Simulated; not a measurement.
**C₂HGa (triplet): correlated methods under varied settings**

Aim: run C₂HGa (triplet) at one geometry under a spread of methods and options, and see what each costs and gives.

Computed with an electronic-structure code, Gaussian basis. Level: the settings change from run to run.

26 further runs of the same task are left out: 3 for a known fault of the program, 7 that didn't finish, 16 set aside as unsound or not needed.

## 1. What is computed

The geometry is a PBE0/def2-TZVP stationary point (not a proven minimum). No spin-orbit coupling is included. The filled d shell of Ga may be among the frozen orbitals whatever the setting's name suggests; the logs give the count.

4 atoms, charge 0, spin multiplicity 3.

Atoms are counted from 1 here; the program's logs count them from 0.

Bond lengths: C1–C2 1.234 Å, C2–Ga3 1.932 Å, Ga3–H4 1.589 Å. Angles: C1–C2–Ga3 153.4°, C2–Ga3–H4 118.5°.

Coordinates:

| atom | x (Å) | y (Å) | z (Å) |
| --- | --- | --- | --- |
| C1 | 0.0000 | -0.0796 | 2.4633 |
| C2 | 0.0000 | 0.2777 | 1.2822 |
| Ga3 | 0.0000 | -0.0514 | -0.6220 |
| H4 | 0.0000 | 1.1955 | -1.6073 |

## 2. MP2 on ROHF/cc-pVDZ

File in.yaml:

```yaml
crystal:
  periodic: [false, false, false]
  atoms:
    - {symbol: C, position_ang: [0.000000, -0.079629, 2.463328]}
    - {symbol: C, position_ang: [0.000000, 0.277658, 1.282178]}
    - {symbol: Ga, position_ang: [0.000000, -0.051396, -0.621976]}
    - {symbol: H, position_ang: [0.000000, 1.195550, -1.607336]}
basis:
  gaussian: {orbitals: cc-pVDZ}
magnetization: {spin_polarized: false, initial_magnetization: 2}
correlation: {method: mp2, electrons: outside_noble_gas}
scf: {lower_state_search: full}
output: {forces: true}
```

Command:

```bash
dft run in.yaml --threads 1 --pin off --events-out ev --progress --plain --max-ram 2393MiB
```

What it wrote, shortened:

```text
Functional definition: HF
  name "HF"
  cite "Fock, Z. Phys. 61, 126 (1930) doi:10.1007/BF01340294"
  parent pbe
[...]
634 factors; integrals over basis functions are off by at most 8.6e-4 eV
[...]
mean field -54404.80024630 eV, -1999.3395321533 hartree, gradient 2.2e-6 eV, S^2 2.000000; 24 other end points of the search recorded, 0 dependent functions left out
[...]
16 core orbitals not correlated: weight in the atoms' cores, before any rotation towards them, 0.997 or more for the frozen orbitals, at most 0.003 for the correlated occupied ones
reference -54404.80024630 eV, -1999.3395321533 hartree; 7, 5 occupied and 37, 39 virtual orbitals, 634 factors
second order -7.34632373 eV of doubles, -0.09534121 eV of singles
[...]
Total energy: -54412.24191124 eV, -1999.6130082959 hartree
Atom 0 at     0.000000    -0.079629     2.463328 Å, force     0.000000    -0.922643     3.072184 eV/Å
Atom 1 at     0.000000     0.277658     1.282178 Å, force    -0.000000     0.999858    -2.564345 eV/Å
Atom 2 at     0.000000    -0.051396    -0.621976 Å, force     0.000000    -0.076030    -0.498988 eV/Å
Atom 3 at     0.000000     1.195550    -1.607336 Å, force    -0.000000    -0.001185    -0.008851 eV/Å
Dipole moment:    -0.000000    -0.050460    -0.217191 e Å
```

Run time: 6.5 s. Hardware: 1 thread of Intel Xeon 6975P-C, shared host.

## 3. NEVPT4(SD)(6,5)/STO-3G

in.yaml, as its differences from that of step 2:

```diff
@@ -8,6 +8,4 @@
 basis:
-  gaussian: {orbitals: cc-pVDZ}
+  gaussian: {orbitals: STO-3G}
 magnetization: {spin_polarized: false, initial_magnetization: 2}
-correlation: {method: mp2, electrons: outside_noble_gas}
-scf: {lower_state_search: full}
-output: {forces: true}
+correlation: {method: fic_nevpt4_sd, electrons: outside_noble_gas, active_space: {window: {electrons: 6, orbitals: 5}}}
```

The command is unchanged.

What it wrote, shortened:

```text
Functional definition: HF
  name "HF"
  cite "Fock, Z. Phys. 61, 126 (1930) doi:10.1007/BF01340294"
  parent pbe
[...]
324 factors; integrals over basis functions are off by at most 4.3e-5 eV
[...]
mean field -53773.62901390 eV, -1976.1444171859 hartree, gradient 1.4e-6 eV, S^2 2.000000; 25 other end points of the search recorded, 0 dependent functions left out
reference -53773.62901390 eV, -1976.1444171859 hartree; 23, 21 occupied and 6, 8 virtual orbitals, 324 factors
state -53774.89086274 eV, -1976.1907892756 hartree
state -53774.89086274 eV, -1976.1907892756 hartree; corrected -53778.96867566 eV, -1976.3406461365 hartree
state -53773.95233326 eV, -1976.1562989534 hartree
state -53773.95233326 eV, -1976.1562989534 hartree; corrected -53778.93567135 eV, -1976.3394332501 hartree
state -53774.89086274 eV, -1976.1907892756 hartree; corrected -53778.96867566 eV, -1976.3406461365 hartree
Total energy: -53778.96867566 eV, -1976.3406461365 hartree
```

Run time: 3.9 s. Hardware: 1 thread of Intel Xeon 6975P-C, shared host.

From the report: 100 determinants; active occupations 1.99, 1.89, 1.01, 1.00, 0.11.

## 4. BCCD(T) on UHF/def2-SVP

File in.yaml:

```yaml
crystal:
  periodic: [false, false, false]
  atoms:
    - {symbol: C, position_ang: [0.000000, -0.079629, 2.463328]}
    - {symbol: C, position_ang: [0.000000, 0.277658, 1.282178]}
    - {symbol: Ga, position_ang: [0.000000, -0.051396, -0.621976]}
    - {symbol: H, position_ang: [0.000000, 1.195550, -1.607336]}
basis:
  gaussian: {orbitals: def2-SVP}
magnetization: {spin_polarized: true, initial_magnetization: 2}
correlation: {method: bccd_t, electrons: outside_noble_gas}
```

The command is unchanged.

What it wrote, shortened:

```text
Functional definition: HF
  name "HF"
  cite "Fock, Z. Phys. 61, 126 (1930) doi:10.1007/BF01340294"
  parent pbe
[...]
665 factors; integrals over basis functions are off by at most 1.4e-3 eV
[...]
mean field -54397.73625964 eV, -1999.0799354320 hartree, gradient 4.2e-6 eV, S^2 2.487540; 13 other end points of the search recorded, 0 dependent functions left out
determinant -54397.73625964 eV, -1999.0799354320 hartree, with singles and doubles -54405.18936439 eV, -1999.3538319796 hartree
determinant -54397.27549864 eV, -1999.0630027773 hartree, with singles and doubles -54404.86956404 eV, -1999.3420795334 hartree
determinant -54397.23797059 eV, -1999.0616236471 hartree, with singles and doubles -54405.11601791 eV, -1999.3511365461 hartree
determinant -54397.00633152 eV, -1999.0531110683 hartree, with singles and doubles -54404.30978746 eV, -1999.3215081235 hartree
[...]
determinant -54397.73625964 eV, -1999.0799354320 hartree, with singles and doubles -54405.21532369 eV, -1999.3547859662 hartree
determinant -54397.27549864 eV, -1999.0630027773 hartree, with singles and doubles -54405.15713724 eV, -1999.3526476535 hartree
determinant -54397.23797059 eV, -1999.0616236471 hartree, with singles and doubles -54405.19838574 eV, -1999.3541635081 hartree
16 core orbitals not correlated: weight in the atoms' cores, before any rotation towards them, 0.996 or more for the frozen orbitals, at most 0.004 for the correlated occupied ones
reference -54397.73625964 eV, -1999.0799354320 hartree; 7, 5 occupied and 42, 44 virtual orbitals, 665 factors
second order -6.17449790 eV of doubles, -0.00000000 eV of singles
cycle   1  -7.43635364 eV  change    4.3e-2 eV  update   4.2e-2
[...]
cycle  19  -7.44746542 eV  change    9.1e-7 eV  update   1.6e-6
perturbative correction -0.42527749 eV, -0.0156286595 hartree
Total energy: -54405.60900255 eV, -1999.3692533974 hartree
```

It took 20 s on 1 thread of Intel Xeon 6975P-C, shared host.

From the report: ⟨S²⟩ of the determinant 2.488 (pure triplet: 2.00); correlation -7.8727 eV; largest double amplitude 0.08.

## 5. BCCD on ROHF/def2-SVP

in.yaml, as its differences from that of step 4:

```diff
@@ -9,3 +9,4 @@
   gaussian: {orbitals: def2-SVP}
-magnetization: {spin_polarized: true, initial_magnetization: 2}
-correlation: {method: bccd_t, electrons: outside_noble_gas}
+magnetization: {spin_polarized: false, initial_magnetization: 2}
+correlation: {method: bccd, electrons: outside_noble_gas}
+scf: {lower_state_search: full}
```

Launched as before.

What it wrote, shortened:

```text
Functional definition: HF
  name "HF"
  cite "Fock, Z. Phys. 61, 126 (1930) doi:10.1007/BF01340294"
  parent pbe
[...]
665 factors; integrals over basis functions are off by at most 1.4e-3 eV
[...]
mean field -54397.12830067 eV, -1999.0575933516 hartree, gradient 2.9e-6 eV, S^2 2.000000; 28 other end points of the search recorded, 0 dependent functions left out
[...]
determinant -54397.12830067 eV, -1999.0575933516 hartree, with singles and doubles -54405.20181002 eV, -1999.3542893478 hartree
determinant -54397.02465526 eV, -1999.0537844534 hartree, with singles and doubles -54404.47480234 eV, -1999.3275723083 hartree
determinant -54396.93540752 eV, -1999.0505046591 hartree, with singles and doubles -54404.99491955 eV, -1999.3466862633 hartree
determinant -54396.90896289 eV, -1999.0495328370 hartree, with singles and doubles -54404.29990781 eV, -1999.3211450532 hartree
[...]
determinant -54394.39205277 eV, -1998.9570380962 hartree, with singles and doubles -54402.87379218 eV, -1999.2687362703 hartree
determinant -54393.87546690 eV, -1998.9380539157 hartree, with singles and doubles -54402.17849019 eV, -1999.2431843935 hartree
determinant -54397.12830067 eV, -1999.0575933516 hartree, with singles and doubles -54405.20364144 eV, -1999.3543566513 hartree
determinant -54396.93540752 eV, -1999.0505046591 hartree, with singles and doubles -54405.17890323 eV, -1999.3534475391 hartree
16 core orbitals not correlated: weight in the atoms' cores, before any rotation towards them, 0.997 or more for the frozen orbitals, at most 0.003 for the correlated occupied ones
reference -54397.12830067 eV, -1999.0575933516 hartree; 7, 5 occupied and 42, 44 virtual orbitals, 665 factors
second order -7.31221563 eV of doubles, -0.09314363 eV of singles
cycle   1  -8.04112055 eV  change    3.4e-2 eV  update   1.4e-2
[...]
cycle  15  -8.04903471 eV  change    4.3e-6 eV  update   7.3e-6
Total energy: -54405.17733538 eV, -1999.3533899215 hartree
```

It took 18 s on 1 thread of Intel Xeon 6975P-C, shared host.

From the report: correlation -8.0490 eV; largest double amplitude 0.08.

## 6. The runs in one table

Where basis and cores are those of an earlier RCCSDT(Q)/cc-pVDZ run (-54413.3944 eV), and the state is the same kind, the miss against it is given.

| level | correlated | functions | energy (eV) | from RCCSDT(Q) (meV) | time |
| --- | --- | --- | --- | --- | --- |
| MP2 on ROHF/cc-pVDZ | outside noble gas | 60 | -54412.2419 | 1152.4 | 6.5 s |
| NEVPT4(SD)(6,5)/STO-3G | outside noble gas | 29 | -53778.9687 |  | 3.9 s |
| BCCD(T) on UHF/def2-SVP | outside noble gas | 65 | -54405.6090 |  | 20 s |
| BCCD on ROHF/def2-SVP | outside noble gas | 65 | -54405.1773 |  | 18 s |

## 7. Outcome

```
quantity                          value
    runs                              4
quickest  NEVPT4(SD)(6,5)/STO-3G, 3.9 s
 slowest  BCCD(T) on UHF/def2-SVP, 20 s
```

In words: Total energies in different bases, with other cores or another treatment of relativity can't be set against each other. BCCD(T) on UHF/def2-SVP took 5 times as long as NEVPT4(SD)(6,5)/STO-3G; the jobs differ in more than the method.
